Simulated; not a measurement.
# BeNaH (singlet): correlated methods under varied settings at distance Be1–H3 = 2.572 Å

Aim: run BeNaH (singlet) at one geometry under a spread of methods and options, and see what each costs and gives.

Computed with an electronic-structure code, Gaussian basis. Level: the settings change from run to run.

34 further runs of the same task are left out: 22 for a known fault of the program, 10 that didn't finish, 2 set aside as unsound or not needed. Runs told in other sessions of the task aren't counted.

**1. What is computed**

The geometry derives from a PBE0/def2-TZVP stationary point (not a proven minimum). One bond is set to the value named and the two fragments are kept rigid.

3 atoms, charge 0, spin multiplicity 1.

Atoms are counted from 1 here; the program's logs count them from 0.

No contacts short enough for the rule that draws bonds.

Coordinates:

```xyz
3
charge 0, multiplicity 1
Be    0.0000    0.0000    0.0351
Na    0.0000    0.0000   -2.6423
H     0.0000    0.0000    2.6071
```

**2. CCSD on RHF/cc-pVTZ**

Input file in.yaml:

```yaml
crystal:
  periodic: [false, false, false]
  atoms:
    - {symbol: Be, position_ang: [0.000000, 0.000000, 0.035133]}
    - {symbol: Na, position_ang: [0.000000, 0.000000, -2.642267]}
    - {symbol: H, position_ang: [0.000000, 0.000000, 2.607133]}
basis:
  gaussian: {orbitals: cc-pVTZ}
magnetization: {spin_polarized: false}
correlation: {method: ccsd, electrons: all}
```

Command:

```console
$ dft run in.yaml --threads 1 --pin off --events-out ev --progress --plain --max-ram 2393MiB
```

The log of the run:

```text
Functional definition: HF
  name "HF"
  cite "Fock, Z. Phys. 61, 126 (1930) doi:10.1007/BF01340294"
  parent pbe
  exchange = exact_x
  correlation = 0
443 factors; integrals over basis functions are off by at most 1.9e-3 eV
mean field evaluation 1: about -4813.0709 eV, gradient 1.1e1 eV
mean field evaluation 2: about -4813.0772 eV, gradient 1.1e1 eV
mean field evaluation 4: about -4814.5536 eV, gradient 1.4e0 eV
mean field evaluation 8: about -4814.5883 eV, gradient 8.3e-4 eV
mean field evaluation 16: about -4814.5883 eV, gradient 5.2e-6 eV
mean field -4814.58829833 eV, -176.9328565183 hartree, gradient 5.2e-6 eV, S^2 0.000000; 0 other end points of the search recorded, 0 dependent functions left out; unrestricted orbitals would lower it
reference -4814.58829833 eV, -176.9328565183 hartree; 8, 8 occupied and 70, 70 virtual orbitals, 443 factors
second order -2.20619475 eV of doubles, -0.00000000 eV of singles
cycle   1  -2.58613848 eV  change   -3.8e-1 eV  update   8.7e-2
cycle   2  -2.87223408 eV  change   -2.9e-1 eV  update   4.8e-2
cycle   3  -2.92417303 eV  change   -5.2e-2 eV  update   2.5e-2
cycle   4  -2.93313183 eV  change   -9.0e-3 eV  update   1.3e-2
cycle   5  -2.93640320 eV  change   -3.3e-3 eV  update   6.8e-3
cycle   6  -2.93864191 eV  change   -2.2e-3 eV  update   3.5e-3
cycle   7  -2.93813847 eV  change    5.0e-4 eV  update   1.8e-3
cycle   8  -2.93775501 eV  change    3.8e-4 eV  update   8.6e-4
cycle   9  -2.93832490 eV  change   -5.7e-4 eV  update   4.0e-4
cycle  10  -2.93843059 eV  change   -1.1e-4 eV  update   1.5e-4
cycle  11  -2.93839043 eV  change    4.0e-5 eV  update   7.4e-5
cycle  12  -2.93840367 eV  change   -1.3e-5 eV  update   2.6e-5
cycle  13  -2.93839535 eV  change    8.3e-6 eV  update   9.6e-6
Total energy: -4817.52669367 eV, -177.0408405556 hartree
```

Run time: 1.4 s. Hardware: 1 thread of Intel Xeon at 2.60GHz, shared host.

From the report: correlation -2.9384 eV; T1 0.023; largest double amplitude 0.10.

**3. HF/6-31G***

in.yaml: that of step 2 with these lines changed.

```diff
@@ -7,4 +7,6 @@
 basis:
-  gaussian: {orbitals: cc-pVTZ}
+  gaussian: {orbitals: "6-31G*", fitting: {mean_field: def2-universal-jkfit}, point_charges: [{charge: 1.00, position_ang: [4.510, -0.807, -0.952]}]}
 magnetization: {spin_polarized: false}
-correlation: {method: ccsd, electrons: all}
+hamiltonian: {xc: hf}
+accuracy: high
+output: {orbitals: {seedname: orbitals}}
```

Launched as before.

The log of the run:

```text
Functional definition: HF
  name "HF"
  cite "Fock, Z. Phys. 61, 126 (1930) doi:10.1007/BF01340294"
  parent pbe
  exchange = exact_x
  correlation = 0
181 factors; integrals over basis functions are off by at most 4.3e-1 eV
mean field evaluation 1: about -4812.1264 eV, gradient 1.2e1 eV
mean field evaluation 2: about -4813.6627 eV, gradient 3.7e0 eV
mean field evaluation 4: about -4813.8863 eV, gradient 2.4e-1 eV
mean field evaluation 8: about -4813.8876 eV, gradient 1.5e-7 eV
mean field evaluation 16: about -4806.9068 eV, gradient 7.2e0 eV
mean field -4813.88760999 eV, -176.9071066971 hartree, gradient 2.4e-8 eV, S^2 0.000000; 0 other end points of the search recorded, 0 dependent functions left out
reference -4813.88760999 eV, -176.9071066971 hartree; 8, 8 occupied and 28, 28 virtual orbitals, 181 factors
Total energy: -4813.88760999 eV, -176.9071066971 hartree
```

It took 0.09 s on 1 thread of Intel Xeon at 2.60GHz, shared host.

**4. MRCISD+Q(4,6)/def2-SVP**

Input file in.yaml:

```yaml
crystal:
  periodic: [false, false, false]
  atoms:
    - {symbol: Be, position_ang: [0.000000, 0.000000, 0.035133]}
    - {symbol: Na, position_ang: [0.000000, 0.000000, -2.642267]}
    - {symbol: H, position_ang: [0.000000, 0.000000, 2.607133]}
basis:
  gaussian: {orbitals: def2-SVP}
correlation: {method: fic_mrcisd_q, electrons: valence, active_space: {window: {electrons: 4, orbitals: 6}}}
accuracy: high
scf: {lower_state_search: off}
```

Launched as before.

The log of the run, cut to the lines that bear on the results:

```text
Functional definition: HF
  name "HF"
  cite "Fock, Z. Phys. 61, 126 (1930) doi:10.1007/BF01340294"
  parent pbe
[...]
528 factors; integrals over basis functions are off by at most 4.9e-9 eV
[...]
mean field -4812.30913887 eV, -176.8490989533 hartree, gradient 3.2e-8 eV, S^2 0.000000; 0 other end points of the search recorded, 0 dependent functions left out
reference -4812.30913887 eV, -176.8490989533 hartree; 8, 8 occupied and 21, 21 virtual orbitals, 528 factors
state -4813.96792491 eV, -176.9100582156 hartree
contracted CI cycle   1: correlation 0.00000000 eV, 0.0000000000 hartree, residual 4.30e0 eV
contracted CI cycle   2: correlation -0.35547510 eV, -0.0130634688 hartree, residual 9.78e-1 eV
contracted CI cycle   3: correlation -0.37565270 eV, -0.0138049823 hartree, residual 2.94e-1 eV
contracted CI cycle   4: correlation -0.37738059 eV, -0.0138684811 hartree, residual 8.17e-2 eV
contracted CI cycle   5: correlation -0.37751930 eV, -0.0138735784 hartree, residual 2.60e-2 eV
contracted CI cycle   6: correlation -0.37753408 eV, -0.0138741216 hartree, residual 7.95e-3 eV
contracted CI cycle   7: correlation -0.37753543 eV, -0.0138741711 hartree, residual 2.40e-3 eV
contracted CI cycle   8: correlation -0.37753556 eV, -0.0138741760 hartree, residual 8.60e-4 eV
contracted CI cycle   9: correlation -0.37753557 eV, -0.0138741764 hartree, residual 2.57e-4 eV
contracted CI cycle  10: correlation -0.37753557 eV, -0.0138741765 hartree, residual 9.31e-5 eV
contracted CI cycle  11: correlation -0.37753558 eV, -0.0138741765 hartree, residual 3.36e-5 eV
state -4813.96792491 eV, -176.9100582156 hartree; corrected -4814.35199424 eV, -176.9241725033 hartree
Total energy: -4814.35199424 eV, -176.9241725033 hartree
Checks for a lower state left out: stability, starts, cluster_reference, orbital_swaps, neighbouring_geometries, increment
```

Wall time 1.3 s (1 thread of Intel Xeon at 2.60GHz, shared host).

From the report: 69 determinants; active occupations 1.88, 1.83, 0.17, 0.04, 0.04, 0.04.

**5. CCSD on RHF/6-31G***

Input file in.yaml:

```yaml
crystal:
  periodic: [false, false, false]
  atoms:
    - {symbol: Be, position_ang: [0.000000, 0.000000, 0.035133]}
    - {symbol: Na, position_ang: [0.000000, 0.000000, -2.642267]}
    - {symbol: H, position_ang: [0.000000, 0.000000, 2.607133]}
basis:
  gaussian: {orbitals: "6-31G*"}
magnetization: {spin_polarized: false}
correlation: {method: ccsd, electrons: valence}
output: {forces: true}
```

Launched as before.

The log of the run, cut to the lines that bear on the results:

```text
Functional definition: HF
  name "HF"
  cite "Fock, Z. Phys. 61, 126 (1930) doi:10.1007/BF01340294"
  parent pbe
[...]
330 factors; integrals over basis functions are off by at most 8.7e-4 eV
[...]
mean field -4813.80480340 eV, -176.9040636109 hartree, gradient 3.1e-6 eV, S^2 0.000000; 1 other end points of the search recorded, 0 dependent functions left out; unrestricted orbitals would lower it
1 core orbitals not correlated: weight in the atoms' cores, before any rotation towards them, 1.000 or more for the frozen orbitals, at most 0.000 for the correlated occupied ones
reference -4813.80480340 eV, -176.9040636109 hartree; 7, 7 occupied and 28, 28 virtual orbitals, 330 factors
second order -1.40277441 eV of doubles, -0.00000000 eV of singles
cycle   1  -1.77025434 eV  change   -3.7e-1 eV  update   1.0e-1
[...]
cycle  15  -2.22009144 eV  change   -3.1e-6 eV  update   2.6e-6
[...]
Total energy: -4816.02489484 eV, -176.9856504666 hartree
Atom 0 at     0.000000     0.000000     0.035133 Å, force    -0.000000     0.000000     1.652346 eV/Å
Atom 1 at     0.000000     0.000000    -2.642267 Å, force     0.000000    -0.000000    -0.036005 eV/Å
Atom 2 at     0.000000     0.000000     2.607133 Å, force     0.000000     0.000000    -1.616341 eV/Å
Dipole moment:     0.000000     0.000000    -1.669641 e Å
```

It took 0.78 s on 1 thread of Intel Xeon at 2.60GHz, shared host.

From the report: correlation -2.2201 eV; T1 0.035; largest double amplitude 0.12.

**6. MRCISD+Q(2,8)/cc-pVDZ**

in.yaml: that of step 5 with these lines changed.

```diff
@@ -7,5 +7,3 @@
 basis:
-  gaussian: {orbitals: "6-31G*"}
-magnetization: {spin_polarized: false}
-correlation: {method: ccsd, electrons: valence}
-output: {forces: true}
+  gaussian: {orbitals: cc-pVDZ}
+correlation: {method: fic_mrcisd_q, electrons: outside_noble_gas, active_space: {window: {electrons: 2, orbitals: 8}}}
```

Launched as before.

The log of the run, cut to the lines that bear on the results:

```text
Functional definition: HF
  name "HF"
  cite "Fock, Z. Phys. 61, 126 (1930) doi:10.1007/BF01340294"
  parent pbe
[...]
339 factors; integrals over basis functions are off by at most 1.5e-3 eV
[...]
mean field -4814.35257864 eV, -176.9241939796 hartree, gradient 1.8e-6 eV, S^2 0.000000; 0 other end points of the search recorded, 0 dependent functions left out; unrestricted orbitals would lower it
reference -4814.35257864 eV, -176.9241939796 hartree; 8, 8 occupied and 29, 29 virtual orbitals, 339 factors
state -4815.39817457 eV, -176.9626189214 hartree
contracted CI cycle   1: correlation 0.00000000 eV, 0.0000000000 hartree, residual 4.78e0 eV
contracted CI cycle   2: correlation -0.98343474 eV, -0.0361405602 hartree, residual 1.78e0 eV
contracted CI cycle   3: correlation -1.12859115 eV, -0.0414749596 hartree, residual 9.19e-1 eV
contracted CI cycle   4: correlation -1.15913739 eV, -0.0425975132 hartree, residual 4.39e-1 eV
[...]
contracted CI cycle   8: correlation -1.27626194 eV, -0.0469017611 hartree, residual 5.72e-2 eV
contracted CI cycle   9: correlation -1.27640318 eV, -0.0469069518 hartree, residual 2.31e-2 eV
contracted CI cycle  10: correlation -1.27642586 eV, -0.0469077850 hartree, residual 1.07e-2 eV
contracted CI cycle  11: correlation -1.27643071 eV, -0.0469079635 hartree, residual 4.64e-3 eV
contracted CI cycle  12: correlation -1.27643162 eV, -0.0469079969 hartree, residual 2.03e-3 eV
contracted CI cycle  13: correlation -1.27643179 eV, -0.0469080030 hartree, residual 8.40e-4 eV
state -4815.26349135 eV, -176.9576694043 hartree; corrected -4816.68559081 eV, -177.0099305956 hartree
state -4815.26349135 eV, -176.9576694043 hartree; corrected -4816.68559081 eV, -177.0099305956 hartree
WARN: 2 active orbitals are nearly empty or full. The corrections depend on them more than the energy does, and are more stable in an active space without them
WARN: the results are in doubt because another end's mean lies 0.135 eV lower, and its corrected mean 0.023 eV higher
Total energy: -4816.68559081 eV, -177.0099305956 hartree
In doubt: another end's mean lies 0.135 eV lower, and its corrected mean 0.023 eV higher
```

It took 7 s on 1 thread of Intel Xeon at 2.60GHz, shared host.

From the report: 24 determinants; active occupations 1.87, 0.05, 0.05, 0.02, 0.01, 0.00, 0.00, 0.00. The program marks this result as in doubt; its last lines say why.

**7. MRCISD+Q(relaxed)(6,7)/STO-3G**

Input file in.yaml:

```yaml
crystal:
  periodic: [false, false, false]
  atoms:
    - {symbol: Be, position_ang: [0.000000, 0.000000, 0.035133]}
    - {symbol: Na, position_ang: [0.000000, 0.000000, -2.642267]}
    - {symbol: H, position_ang: [0.000000, 0.000000, 2.607133]}
basis:
  gaussian: {orbitals: STO-3G}
hamiltonian: {pseudopotentials: {relativity: scalar}}
correlation: {method: fic_mrcisd_q_relaxed, electrons: all, active_space: {window: {electrons: 6, orbitals: 7}, states: [{multiplicity: 1, weights: [0.5, 1, 1, 0.5]}]}}
accuracy: high
```

Launched as before.

The log of the run, cut to the lines that bear on the results:

```text
Functional definition: HF
  name "HF"
  cite "Fock, Z. Phys. 61, 126 (1930) doi:10.1007/BF01340294"
  parent pbe
[...]
235 factors; integrals over basis functions are off by at most 3.8e-8 eV
[...]
mean field -4756.04416458 eV, -174.7813992856 hartree, gradient 6.3e-9 eV, S^2 0.000000; 0 other end points of the search recorded, 0 dependent functions left out; unrestricted orbitals would lower it
reference -4756.04416458 eV, -174.7813992856 hartree; 8, 8 occupied and 7, 7 virtual orbitals, 235 factors
state -4758.62288120 eV, -174.8761653738 hartree
state -4756.47703063 eV, -174.7973068199 hartree
state -4756.47703063 eV, -174.7973068199 hartree
state -4752.75105602 eV, -174.6603797785 hartree
contracted CI cycle   1: correlation -0.00000000 eV, -0.0000000000 hartree, residual 1.18e1 eV
contracted CI cycle   2: correlation -1.08691387 eV, -0.0399433478 hartree, residual 2.04e0 eV
[...]
contracted CI cycle  26: correlation -1.28523852 eV, -0.0472316445 hartree, residual 9.15e-5 eV
contracted CI cycle  27: correlation -1.28523852 eV, -0.0472316445 hartree, residual 7.15e-5 eV
contracted CI cycle  28: correlation -1.28523852 eV, -0.0472316445 hartree, residual 5.32e-5 eV
contracted CI cycle  29: correlation -1.28523852 eV, -0.0472316445 hartree, residual 4.20e-5 eV
contracted CI cycle  30: correlation -1.28523852 eV, -0.0472316445 hartree, residual 2.66e-5 eV
contracted CI cycle  31: correlation -1.28523852 eV, -0.0472316445 hartree, residual 3.20e-5 eV
contracted CI cycle  32: correlation -1.28523852 eV, -0.0472316445 hartree, residual 2.28e-5 eV
contracted CI cycle  33: correlation -1.28523852 eV, -0.0472316445 hartree, residual 8.30e-6 eV
contracted CI cycle  34: correlation -1.28523852 eV, -0.0472316445 hartree, residual 3.36e-6 eV
state -4752.75105602 eV, -174.6603797785 hartree; corrected -4754.06546295 eV, -174.7086833422 hartree
Total energy: -4757.37584705 eV, -174.8303377137 hartree
Relativity: scalar
```

Run time: 8 s. Hardware: 1 thread of Intel Xeon at 2.60GHz, shared host.

From the report: 325 determinants; active occupations (of the averaged states) 2.00, 1.75, 1.10, 0.38, 0.38, 0.36, 0.03.

**8. All runs side by side**

 † marks a result that the program doubts.

```tsv
level	correlated	functions	energy (eV)	time
CCSD on RHF/cc-pVTZ	all	78	-4817.5267	1.4 s
HF/6-31G* (beside a point charge)		36	-4813.8876	0.09 s
MRCISD+Q(4,6)/def2-SVP	valence	29	-4814.3520	1.3 s
CCSD on RHF/6-31G*	valence	36	-4816.0249	0.78 s
MRCISD+Q(2,8)/cc-pVDZ †	outside noble gas	37	-4816.6856	7 s
MRCISD+Q(relaxed)(6,7)/STO-3G (mean of several states, relativity set)	all	15	-4757.3758	8 s
```

**9. Outcome**

```
quantity                                                                        value
    runs                                                                            6
quickest                                    HF/6-31G* (beside a point charge), 0.09 s
 slowest  MRCISD+Q(relaxed)(6,7)/STO-3G (mean of several states, relativity set), 8 s
```

What this shows: Total energies in different bases, with other cores or another treatment of relativity can't be set against each other. MRCISD+Q(relaxed)(6,7)/STO-3G (mean of several states, relativity set) took 89 times as long as HF/6-31G* (beside a point charge); the jobs differ in more than the method.
